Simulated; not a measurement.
# TlBi2: other elements on the same sites

The structure type of TlBi2 is kept and its elements are changed: Bi → P, Tl → B; Bi → N, Tl → Ga. Wanted are volume, gap and formation energy of each.

Program: an electronic-structure code. Level of theory: DFT PBE, scalar-relativistic, plane waves, PAW. These are calculated values, not measurements.

## Step 1: Starting point

The structure is hexagonal, space group P6/mmm (No. 191). Conventional cell: a = 5.765 Å, b = 5.765 Å, c = 3.395 Å, α = 90.00°, β = 90.00°, γ = 120.00°. Tl (site symmetry 6/mmm) is surrounded by 2 Tl at 3.40 Å and 12 Bi at 3.74 Å. Bi (site symmetry -6m2) is surrounded by 5 Bi at 3.33 to 3.40 Å and 6 Tl at 3.74 Å.

Coordinates:

```xyz
3
Lattice="5.7653 0.0000 0.0000 -2.8826 4.9929 0.0000 0.0000 0.0000 3.3955" Properties=species:S:1:pos:R:3 pbc="T T T"
Tl    0.0000    0.0000    0.0000
Bi    2.8826    1.6643    1.6977
Bi    0.0000    3.3286    1.6977
```

It goes back to an entry of the Materials Project.

This cell was relaxed beforehand with the same method: volume 32.58 Å³/atom, gap on the mesh none (metal).

## Step 2: The substitution Bi → P, Tl → B

BP2 starts from the relaxed positions of TlBi2, with all lengths scaled by 0.771, a guess from tabulated radii.

## Step 3: Quick check of gap, pressure and forces (BP2)

File input.yaml:

```yaml
crystal:
  lattice:
    - [4.4470083151, 0.0, 0.0]
    - [-2.2235041575, 3.8512221717, 0.0]
    - [0.0, 0.0, 2.6190708993]
  atoms:
    - { symbol: B, position: [0.0, 0.0, 0.0] }
    - { symbol: P, position: [0.6666666667, 0.3333333333, 0.5] }
    - { symbol: P, position: [0.3333333333, 0.6666666667, 0.5] }
basis:
  ecutwfc: 420
kpoints:
  mp_grid: { grid: [6, 6, 6] }
hamiltonian:
  xc: pbe
scf:
  occupations: { method: gaussian, width: 0.1 }
output:
  forces: true
  stress: true
  eigenvalues: true
```

The program printed, shortened:

```text
[...]
SCF converged after 6 iterations
Free energy (F): -1662.843563 eV
[...]
E sigma→0 (E₀):  -1662.839126 eV
Entropy (-TS):   -0.008872 eV (-2.957 meV/atom)
Fermi energy:    8.304073 eV
[...]
--- Forces (eV/Å), atoms counted from 1 ---
  atom   1  B      0.00000000    -0.00000000     0.00000000
  atom   2  P      0.00000000     0.00000000     0.00000000
  atom   3  P     -0.00000000    -0.00000000     0.00000000
[...]
--- Stress (GPa, compression-positive) ---
      -11.965448      -0.000000      -0.000000
       -0.000000     -11.965448      -0.000000
       -0.000000      -0.000000     -13.070707
  P = ⅓ Tr σ = -12.3339 GPa (-123.339 kbar)
--- Band table (eV; the first three rows and the last of 28) ---
  k-point 0: bands = ["-6.5114", "-0.1946", "3.2702", "3.2702", "3.3945", "4.8785", "4.8785", "11.5360", "14.7268", "14.7268", "15.2982"]
[...]
```

It took 0.39 s on 1 thread of an x86-64 CPU, shared host; peak memory 0.32 GiB.

From the probe: pressure -12.3 GPa, largest force 0.00 eV/Å, gap on this mesh none (metal). Stress or forces are large, so a loose relaxation on a coarse mesh comes first.

## Step 4: Coarse relaxation (BP2)

Edit input.yaml of step 3 so:

```diff
@@ -12,3 +12,3 @@
 kpoints:
-  mp_grid: { grid: [6, 6, 6] }
+  mp_grid: { grid: [6, 6, 8] }
 hamiltonian:
@@ -21 +21,6 @@
   eigenvalues: true
+relax:
+  adjacent_minimum: "off"
+  f_tol: 0.05
+  max_steps: 60
+  cell: { stress_tol: 0.5 }
```

The program printed:

```text
Warning: RAYON_NUM_THREADS=1 ignored (pool sized by the plan → 1); use --threads N
Engine: dft, x86_64-unknown-linux-gnu
Pseudopotentials: kind: paw
Pseudopotential: B, paw, valence charge 3, recommended cutoff 420 eV (normal), B.paw
Pseudopotential: P, paw, valence charge 5, recommended cutoff 420 eV (normal), P.paw
Functional definition: PBE
  parameter kappa = 0.804
  parameter beta = 0.06672455060314922
  exchange = pbe_x(kappa = kappa, mu = beta*pi^2/3)
  correlation = pbe_c(beta = beta)
Crystal: 3 atoms, lattice volume = 44.855 Å³
Basis set: ecut = 420 eV, 903 PW (Γ), exchange–correlation on 60×60×36 points (8 copies of the dense FFT grid, shifted against one another)
Bands: 11, of which v1, the nominal top of the filled ones, is band 7 counted from 1 (6 counted from 0)
Symmetry: 24 space group operations
Space group: P6/mmm (ITA 191), of the structure as read, at distance tolerance 3.6e-5 Å
k-points: 35 of 288
Non-local potential: B, projectors of the file, l = 0: 2, l = 1: 2, l = 2: 1
Non-local potential: P, projectors of the file, l = 0: 2, l = 1: 2, l = 2: 2
PAW form: soft (Blöchl's): semilocal exchange-correlation on the pseudo side does not see the compensation charge
PAW one-centre angular grid: B, 110 points (default); XC on 64 Gauss nodes
PAW one-centre angular grid: P, 110 points (default); XC on 64 Gauss nodes
Initial density: superposition of atomic densities (neutral atoms: chi_scale 0, normalization atom), corrected by the library's trained network
Initial wavefunctions: pseudopotential atomic-orbital guess
Functional: x = pbe(κ = 0.804, μ = 0.2195149727645171), c = pbe(β = 0.06672455060314922)
SCF iter   1: F=—  HF=-1663.004056 eV  |F-HF|=—  |Δ(HF+E_count)|=         —  Δρ=2.31e-3  dr2=1.01e-3  ethr=1.77e-3  ⟨swp⟩=6.2  Hψ=2850  notcnv=0
preconditioner: auto → none  [insulator: Δε(μ)=0.137 eV  Ē_g=8.566 eV  σ=0.100 eV  W_gap=0.56  n_scr=6 (ndim 8)  ℏωp=20.0 eV  f_vac=0.000  D(μ)=1.41/eV (n_scr^D=6)  ε∞_Penn≈6.4]
SCF iter   2: F=—  HF=-1663.004042 eV  |F-HF|=—  |Δ(HF+E_count)|=   1.34e-5  Δρ=1.13e-3  dr2=2.19e-4  ethr=7.76e-6  ⟨swp⟩=2.1  Hψ=886  notcnv=0
SCF iter   3: F=—  HF=-1663.004346 eV  |F-HF|=—  |Δ(HF+E_count)|=   3.04e-4  Δρ=1.01e-4  dr2=1.93e-6  ethr=1.68e-6  ⟨swp⟩=2.7  Hψ=626  notcnv=0
SCF iter   4: F=—  HF=-1663.004353 eV  |F-HF|=—  |Δ(HF+E_count)|=   7.33e-6  Δρ=1.84e-5  dr2=7.87e-8  ethr=1.48e-8  ⟨swp⟩=2.6  Hψ=618  notcnv=0
iter 5 did not close the SCF: its close was put off for the readings that it lacked (scf_convergence_deferred on its scf_iter line)
SCF iter   5: F=-1663.004353 eV  HF=-1663.004354 eV  |F-HF|=8.77e-10  |Δ(HF+E_count)|=   4.59e-8  Δρ=1.54e-6  dr2=1.69e-9  ethr=6.05e-10  ⟨swp⟩=2.4  Hψ=567  notcnv=0
SCF iter   6: F=-1663.004354 eV  HF=-1663.004354 eV  |F-HF|=2.82e-11  |Δ(HF+E_count)|=  8.66e-11  Δρ=2.77e-7  dr2=1.39e-11  ethr=1.30e-11  ⟨swp⟩=4.5  Hψ=1970  notcnv=0
SCF 1 converged in 6 iterations: F = -1663.004354 eV  dr2 = 1.39e-11
relax step   1: F+E_penalty+E_count = -1663.00435350 eV  Δ(F+E_penalty+E_count) = +0.000e0 eV  max|allowed force component| = 8.635e-17 eV/Å  Δτ_max = 0.0000 Å  P = -13.163 GPa  Ω = 44.855 Å³  (6 SCF iters, dr2 threshold 1.00e-7 eV, accepted)
Crystal: 3 atoms, lattice volume = 38.716 Å³
Basis set: ecut = 420 eV, 735 PW (Γ), exchange–correlation on 60×60×36 points (8 copies of the dense FFT grid, shifted against one another)
Initial density: handed on by an earlier stage of this run
Initial wavefunctions: those handed on with the density
iter 1 solved again at ethr=1.71e-4 eV; its pass at ethr=3.10e-3 eV (dr2=2.23e-2 eV) is discarded
SCF iter   1: F=—  HF=-1663.418028 eV  |F-HF|=—  |Δ(HF+E_count)|=         —  Δρ=6.38e-3  dr2=2.25e-2  ethr=1.71e-4  ⟨swp⟩=1.3  Hψ=3176  notcnv=0
preconditioner: auto → none  [metal: Δε(μ)=0.064 eV  Ē_g=9.451 eV  σ=0.100 eV  W_gap=0.35  n_scr=6 (ndim 8)  ℏωp=21.5 eV  f_vac=0.000  D(μ)=1.68/eV (n_scr^D=8)]
SCF iter   2: F=—  HF=-1663.413477 eV  |F-HF|=—  |Δ(HF+E_count)|=   4.55e-3  Δρ=2.49e-3  dr2=1.89e-3  ethr=1.71e-4  ⟨swp⟩=1.5  Hψ=411  notcnv=0
SCF iter   3: F=—  HF=-1663.413215 eV  |F-HF|=—  |Δ(HF+E_count)|=   2.62e-4  Δρ=4.96e-4  dr2=4.55e-5  ethr=1.45e-5  ⟨swp⟩=1.7  Hψ=436  notcnv=0
SCF iter   4: F=—  HF=-1663.413227 eV  |F-HF|=—  |Δ(HF+E_count)|=   1.26e-5  Δρ=2.56e-5  dr2=1.70e-7  ethr=3.50e-7  ⟨swp⟩=1.6  Hψ=455  notcnv=0
iter 5 did not close the SCF: its close was put off for the readings that it lacked (scf_convergence_deferred on its scf_iter line)
SCF iter   5: F=-1663.413227 eV  HF=-1663.413227 eV  |F-HF|=1.52e-9  |Δ(HF+E_count)|=   4.83e-8  Δρ=3.07e-6  dr2=3.58e-9  ethr=1.31e-9  ⟨swp⟩=2.6  Hψ=635  notcnv=0
SCF iter   6: F=-1663.413227 eV  HF=-1663.413227 eV  |F-HF|=8.19e-12  |Δ(HF+E_count)|=  3.54e-10  Δρ=4.89e-7  dr2=5.06e-11  ethr=2.75e-11  ⟨swp⟩=2.4  Hψ=1688  notcnv=0
SCF 2 converged in 6 iterations: F = -1663.413227 eV  dr2 = 5.06e-11
relax step   2: F+E_penalty+E_count = -1663.41322737 eV  Δ(F+E_penalty+E_count) = -4.089e-1 eV  max|allowed force component| = 3.084e-17 eV/Å  Δτ_max = 0.0000 Å  P = -7.706 GPa  Ω = 38.716 Å³  energy of the carried Pulay correction = +1.845e-3 eV  (6 SCF iters, dr2 threshold 3.00e-7 eV, accepted)
Crystal: 3 atoms, lattice volume = 35.318 Å³
Basis set: ecut = 420 eV, 661 PW (Γ), exchange–correlation on 60×60×36 points (8 copies of the dense FFT grid, shifted against one another)
iter 1 solved again at ethr=7.97e-5 eV; its pass at ethr=3.10e-3 eV (dr2=1.04e-2 eV) is discarded
SCF iter   1: F=—  HF=-1663.522414 eV  |F-HF|=—  |Δ(HF+E_count)|=         —  Δρ=5.85e-3  dr2=1.01e-2  ethr=7.97e-5  ⟨swp⟩=1.2  Hψ=3202  notcnv=0
preconditioner: auto → none  [metal: Δε(μ)=0.056 eV  Ē_g=10.151 eV  σ=0.100 eV  W_gap=0.30  n_scr=6 (ndim 8)  ℏωp=22.5 eV  f_vac=0.000  D(μ)=1.11/eV (n_scr^D=6)]
SCF iter   2: F=—  HF=-1663.520370 eV  |F-HF|=—  |Δ(HF+E_count)|=   2.04e-3  Δρ=2.51e-3  dr2=1.40e-3  ethr=7.76e-5  ⟨swp⟩=1.1  Hψ=388  notcnv=0
SCF iter   3: F=—  HF=-1663.520100 eV  |F-HF|=—  |Δ(HF+E_count)|=   2.70e-4  Δρ=2.86e-4  dr2=1.45e-5  ethr=1.08e-5  ⟨swp⟩=1.1  Hψ=390  notcnv=0
SCF iter   4: F=—  HF=-1663.520108 eV  |F-HF|=—  |Δ(HF+E_count)|=   8.43e-6  Δρ=2.91e-5  dr2=2.22e-7  ethr=1.12e-7  ⟨swp⟩=1.6  Hψ=448  notcnv=0
iter 5 did not close the SCF: its close was put off for the readings that it lacked (scf_convergence_deferred on its scf_iter line)
SCF iter   5: F=-1663.520108 eV  HF=-1663.520108 eV  |F-HF|=4.12e-10  |Δ(HF+E_count)|=   3.31e-8  Δρ=2.21e-6  dr2=8.69e-10  ethr=1.71e-9  ⟨swp⟩=2.4  Hψ=574  notcnv=0
SCF iter   6: F=-1663.520108 eV  HF=-1663.520108 eV  |F-HF|=7.05e-12  |Δ(HF+E_count)|=  6.05e-10  Δρ=2.03e-7  dr2=1.50e-11  ethr=6.68e-12  ⟨swp⟩=1.1  Hψ=1195  notcnv=0
SCF 3 converged in 6 iterations: F = -1663.520108 eV  dr2 = 1.50e-11
relax step   3: F+E_penalty+E_count = -1663.52010825 eV  Δ(F+E_penalty+E_count) = -1.069e-1 eV  max|allowed force component| = 1.234e-16 eV/Å  Δτ_max = 0.0000 Å  P = -0.525 GPa  Ω = 35.318 Å³  energy of the carried Pulay correction = +2.988e-3 eV  (6 SCF iters, dr2 threshold 3.00e-7 eV, accepted)
Crystal: 3 atoms, lattice volume = 34.983 Å³
Basis set: ecut = 420 eV, 655 PW (Γ), exchange–correlation on 60×60×36 points (8 copies of the dense FFT grid, shifted against one another)
iter 1 solved again at ethr=7.06e-6 eV; its pass at ethr=3.10e-3 eV (dr2=9.18e-4 eV) is discarded
SCF iter   1: F=—  HF=-1663.520428 eV  |F-HF|=—  |Δ(HF+E_count)|=         —  Δρ=1.84e-3  dr2=9.05e-4  ethr=7.06e-6  ⟨swp⟩=1.1  Hψ=3000  notcnv=0
preconditioner: auto → none  [metal: Δε(μ)=0.036 eV  Ē_g=10.209 eV  σ=0.100 eV  W_gap=0.20  n_scr=6 (ndim 8)  ℏωp=22.6 eV  f_vac=0.000  D(μ)=1.78/eV (n_scr^D=8)]
SCF iter   2: F=—  HF=-1663.520177 eV  |F-HF|=—  |Δ(HF+E_count)|=   2.51e-4  Δρ=7.52e-4  dr2=1.44e-4  ethr=6.96e-6  ⟨swp⟩=1.0  Hψ=385  notcnv=0
SCF iter   3: F=—  HF=-1663.520141 eV  |F-HF|=—  |Δ(HF+E_count)|=   3.63e-5  Δρ=4.31e-5  dr2=3.10e-7  ethr=1.10e-6  ⟨swp⟩=2.0  Hψ=602  notcnv=0
iter 4 did not close the SCF: its close was put off for the readings that it lacked (scf_convergence_deferred on its scf_iter line)
SCF iter   4: F=-1663.520141 eV  HF=-1663.520141 eV  |F-HF|=1.99e-9  |Δ(HF+E_count)|=   8.67e-8  Δρ=4.53e-6  dr2=5.86e-9  ethr=2.38e-9  ⟨swp⟩=2.7  Hψ=629  notcnv=0
iter 5 did not close the SCF: its close was put off for the readings that it lacked (scf_convergence_deferred on its scf_iter line)
SCF iter   5: F=-1663.520141 eV  HF=-1663.520141 eV  |F-HF|=2.09e-10  |Δ(HF+E_count)|=   1.18e-9  Δρ=9.75e-7  dr2=3.79e-10  ethr=4.51e-11  ⟨swp⟩=2.4  Hψ=613  notcnv=0
SCF iter   6: F=-1663.520141 eV  HF=-1663.520141 eV  |F-HF|=1.11e-11  |Δ(HF+E_count)|=  7.57e-11  Δρ=1.86e-7  dr2=1.66e-11  ethr=2.91e-12  ⟨swp⟩=1.1  Hψ=1163  notcnv=0
SCF 4 converged in 6 iterations: F = -1663.520141 eV  dr2 = 1.66e-11
relax step   4: F+E_penalty+E_count = -1663.52014121 eV  Δ(F+E_penalty+E_count) = -3.297e-5 eV  max|allowed force component| = 2.544e-16 eV/Å  Δτ_max = 0.0000 Å  P = +0.521 GPa  Ω = 34.983 Å³  energy of the carried Pulay correction = +3.106e-3 eV  (6 SCF iters, dr2 threshold 3.00e-7 eV, rejected (line search))
Crystal: 3 atoms, lattice volume = 35.143 Å³
iter 1 solved again at ethr=1.57e-6 eV; its pass at ethr=3.10e-3 eV (dr2=2.04e-4 eV) is discarded
SCF iter   1: F=—  HF=-1663.523075 eV  |F-HF|=—  |Δ(HF+E_count)|=         —  Δρ=9.92e-4  dr2=2.64e-4  ethr=1.57e-6  ⟨swp⟩=2.1  Hψ=2955  notcnv=0
preconditioner: auto → none  [metal: Δε(μ)=0.049 eV  Ē_g=10.187 eV  σ=0.100 eV  W_gap=0.27  n_scr=6 (ndim 8)  ℏωp=22.6 eV  f_vac=0.000  D(μ)=1.49/eV (n_scr^D=8)]
SCF iter   2: F=—  HF=-1663.523003 eV  |F-HF|=—  |Δ(HF+E_count)|=   7.20e-5  Δρ=3.96e-4  dr2=3.99e-5  ethr=1.57e-6  ⟨swp⟩=1.1  Hψ=388  notcnv=0
SCF iter   3: F=—  HF=-1663.522997 eV  |F-HF|=—  |Δ(HF+E_count)|=   6.71e-6  Δρ=2.75e-5  dr2=1.23e-7  ethr=3.07e-7  ⟨swp⟩=1.1  Hψ=398  notcnv=0
SCF iter   4: F=—  HF=-1663.522997 eV  |F-HF|=—  |Δ(HF+E_count)|=   4.46e-7  Δρ=3.15e-6  dr2=3.04e-9  ethr=9.44e-10  ⟨swp⟩=2.2  Hψ=578  notcnv=0
iter 5 did not close the SCF: its close was put off for the readings that it lacked (scf_convergence_deferred on its scf_iter line)
SCF iter   5: F=-1663.522997 eV  HF=-1663.522997 eV  |F-HF|=2.30e-11  |Δ(HF+E_count)|=  5.37e-11  Δρ=7.06e-7  dr2=1.09e-10  ethr=2.34e-11  ⟨swp⟩=2.4  Hψ=577  notcnv=0
SCF iter   6: F=-1663.522997 eV  HF=-1663.522997 eV  |F-HF|=6.82e-13  |Δ(HF+E_count)|=  1.52e-11  Δρ=6.51e-8  dr2=6.92e-13  ethr=1.00e-12  ⟨swp⟩=1.5  Hψ=1213  notcnv=0
SCF 5 converged in 6 iterations: F = -1663.522997 eV  dr2 = 6.92e-13
relax step   5: F+E_penalty+E_count = -1663.52299706 eV  Δ(F+E_penalty+E_count) = -2.889e-3 eV  max|allowed force component| = 1.049e-16 eV/Å  Δτ_max = 0.0000 Å  P = +0.024 GPa  Ω = 35.143 Å³  energy of the carried Pulay correction = +3.049e-3 eV  (6 SCF iters, accepted)
Basis set: ecut = 420 eV, 655 PW (Γ), exchange–correlation on 60×60×32 points (8 copies of the dense FFT grid, shifted against one another)
Initial wavefunctions: pseudopotential atomic-orbital guess (no wavefunctions were taken with the density)
iter 1 solved again at ethr=2.28e-8 eV; its pass at ethr=3.10e-3 eV (dr2=2.96e-6 eV) is discarded
SCF iter   1: F=—  HF=-1663.521651 eV  |F-HF|=—  |Δ(HF+E_count)|=         —  Δρ=1.33e-4  dr2=6.39e-7  ethr=2.28e-8  ⟨swp⟩=3.3  Hψ=3823  notcnv=0
preconditioner: auto → none  [metal: Δε(μ)=0.046 eV  Ē_g=10.187 eV  σ=0.100 eV  W_gap=0.26  n_scr=6 (ndim 8)  ℏωp=22.6 eV  f_vac=0.000  D(μ)=1.50/eV (n_scr^D=8)]
SCF iter   2: F=—  HF=-1663.521657 eV  |F-HF|=—  |Δ(HF+E_count)|=   6.11e-6  Δρ=6.78e-5  dr2=1.52e-7  ethr=4.91e-9  ⟨swp⟩=2.4  Hψ=527  notcnv=0
iter 3 did not close the SCF: its close was put off for the readings that it lacked (scf_convergence_deferred on its scf_iter line)
SCF iter   3: F=-1663.521659 eV  HF=-1663.521659 eV  |F-HF|=1.31e-8  |Δ(HF+E_count)|=   1.58e-6  Δρ=6.48e-6  dr2=1.87e-9  ethr=1.17e-9  ⟨swp⟩=2.1  Hψ=601  notcnv=0
iter 4 did not close the SCF: its close was put off for the readings that it lacked (scf_convergence_deferred on its scf_iter line)
SCF iter   4: F=-1663.521659 eV  HF=-1663.521659 eV  |F-HF|=4.09e-12  |Δ(HF+E_count)|=   1.34e-8  Δρ=3.54e-7  dr2=2.49e-11  ethr=1.44e-11  ⟨swp⟩=2.1  Hψ=612  notcnv=0
iter 5 did not close the SCF: its close was put off for the readings that it lacked (scf_convergence_deferred on its scf_iter line)
SCF iter   5: F=-1663.521659 eV  HF=-1663.521659 eV  |F-HF|=0.00e0  |Δ(HF+E_count)|=  4.55e-12  Δρ=4.21e-8  dr2=4.57e-13  ethr=1.00e-12  ⟨swp⟩=1.0  Hψ=385  notcnv=0
SCF iter   6: F=-1663.521659 eV  HF=-1663.521659 eV  |F-HF|=0.00e0  |Δ(HF+E_count)|=    0.00e0  Δρ=5.64e-9  dr2=6.42e-15  ethr=1.00e-12  ⟨swp⟩=1.4  Hψ=1087  notcnv=0
SCF 6 converged in 6 iterations: F = -1663.521659 eV  dr2 = 6.42e-15
relax step   6: F+E_penalty+E_count = -1663.52165854 eV  Δ(F+E_penalty+E_count) = +1.339e-3 eV  max|allowed force component| = 6.168e-17 eV/Å  Δτ_max = 0.0000 Å  P = -0.017 GPa  Ω = 35.143 Å³  stress off target by 2.51e-2 GPa  SCF on the basis re-selected at this cell (its energy is not comparable with the rows above)  (6 SCF iters)
basis re-selected at this cell: Δ(F+E_penalty+E_count) = +1.339e-3 eV, ΔP = -0.041 GPa vs the last step (what re-selecting the basis moved, of the pressure what is left beyond the Pulay correction that the steps carried, after the strain that the cell walked since its last selection, with what the two solves' SCF thresholds leave and, on support functions, any second-order correction that the steps lacked; it is no measure of the basis error at this ecutwfc). The dense FFT grid was sized anew with the basis: this SCF ran on 30×30×16 points, the steps before it on 30×30×18, so part of this shift can come from that change (see relax.cell in the input reference). This SCF's stress stands 2.51e-2 GPa from its target on what of the cell is left free (relax.cell.stress_tol is 5.00e-1 GPa) and its largest allowed force component is 6.17e-17 eV/Å (relax.f_tol is 5.00e-2 eV/Å): within both
SCF converged after 6 iterations
Free energy (F): -1663.521659 eV
Harris-Foulkes:  -1663.521659 eV  (|F-HF|=0.00e0)
Internal energy: -1663.514156 eV  (E = F + TS)
E sigma→0 (E₀):  -1663.517907 eV
Entropy (-TS):   -0.007502 eV (-2.501 meV/atom)
Fermi energy:    11.733304 eV
--- Per-component energies (eV) ---
  E_band       = 64.431371
  E_kinetic    = 183.657797
  E_local      = -39.575195  (includes V_loc(G=0)·N_el)
  E_nonlocal   = 80.418116
  E_hartree    = 8.310882
  E_xc         = -154.714359
  E_vxc        = -159.522699  (∫ρ·V_xc dr)
  E_paw        = -1216.582361  (= ΣΔE_a)
  E_vpaw       = -17.168417  (= ΣTr[D̂ρ^β])
  E_aug_tail   = 0.000006  (compensation charges beyond the density's cutoff)
  E_ewald      = -525.029041
  E_smearing   = -0.007502  (= −TS)
  E_closure    = -0.000000  (closes the sum)
  Σ components = -1663.521659   (vs F -1663.521659, Δ=0.00e0)
--- Forces (eV/Å), atoms counted from 1 ---
  atom   1  B     -0.00000000    -0.00000000     0.00000000
  atom   2  P      0.00000000    -0.00000000    -0.00000000
  atom   3  P     -0.00000000     0.00000000     0.00000000
  max |Σ_I F_I| component: 9.25e-18 eV/Å
--- Stress (GPa, compression-positive) ---
       -0.025065      -0.000000       0.000000
       -0.000000      -0.025065      -0.000000
        0.000000      -0.000000      -0.000837
  P = ⅓ Tr σ = -0.0170 GPa (-0.170 kbar)
--- Band table (eV; the first three rows and the last of 35) ---
  k-point 0: bands = ["-5.4385", "2.8881", "5.2529", "5.2529", "6.8039", "6.9432", "6.9432", "16.6049", "19.4199", "20.0610", "20.0610"]
  k-point 1: bands = ["-5.0553", "3.2676", "5.5927", "5.5927", "7.0999", "7.3215", "7.3215", "12.8263", "19.4418", "19.6510", "19.8452"]
  k-point 2: bands = ["-3.9157", "4.3961", "6.5753", "6.5753", "7.9616", "8.3221", "8.4492", "8.4492", "15.6798", "16.7962", "18.5334"]
  k-point 34: bands = ["2.5997", "2.5997", "4.4559", "4.4559", "5.2045", "7.3920", "12.1851", "14.3107", "14.3107", "14.6723", "14.6723"]
--- Relaxed structure (5 steps of the walk, 4 accepted, 1 SCFs on fresh bases) ---
  F+E_penalty+E_count = -1663.52165854 eV   max|allowed force component| = 6.168e-17 eV/Å   (the final SCF, on the basis selected at the relaxed cell)
  cell:  # Å, volume = 35.1430 Å³
    - [4.132943278462425, -2.6828731674369994e-11, 0.0]
    - [-2.0664716392079776, 3.5792338715620167, 0.0]
    - [1.8928747910523088e-34, 0.0, 2.3756848437872833]
  atoms:
    - { symbol: B, position: [-4.852529522552851e-34, -1.8614192892367314e-34, 0.0] }
    - { symbol: P, position: [0.6666666666666669, 0.33333333333333337, 0.5000000000000001] }
    - { symbol: P, position: [0.3333333333333334, 0.6666666666666667, 0.5000000000000001] }
```

Run time: 2.6 s. Hardware: 1 thread of an x86-64 CPU, shared host; peak memory 0.34 GiB.

The steps of the relaxation:

| step | energy from step 1 (eV/cell) | largest force component (eV/Å) | pressure (GPa) | volume (Å³) |
| --- | --- | --- | --- | --- |
| 1 | 0.0000 | 0.0000 | -13.16 | 44.86 |
| 2 | -0.4089 | 0.0000 | -7.71 | 38.72 |
| 3 | -0.5158 | 0.0000 | -0.52 | 35.32 |
| 4 | -0.5158 | 0.0000 | 0.52 | 34.98 |
| 5 | -0.5186 | 0.0000 | 0.02 | 35.14 |
| 6 | -0.5173 | 0.0000 | -0.02 | 35.14 |

Step 1 is the start. Step 6 repeats the geometry before it on a plane-wave basis chosen anew for that cell, so its energy need not be comparable with the rows above.

|  | before | after | change |
| --- | --- | --- | --- |
| a (Å) | 4.447 | 4.133 | -7.1 % |
| b (Å) | 4.447 | 4.133 | -7.1 % |
| c (Å) | 2.619 | 2.376 | -9.3 % |
| volume (Å³/atom) | 14.95 | 11.71 | -21.7 % |
| shortest distance (Å) | 2.567 | 2.376 | -7.5 % |
| space group (0.01 Å) | P6/mmm | P6/mmm | same |

Forces and stress were held to the start's 24 operations: a distortion of lower symmetry was not tested.

(Part 1 of 3 ends here.)
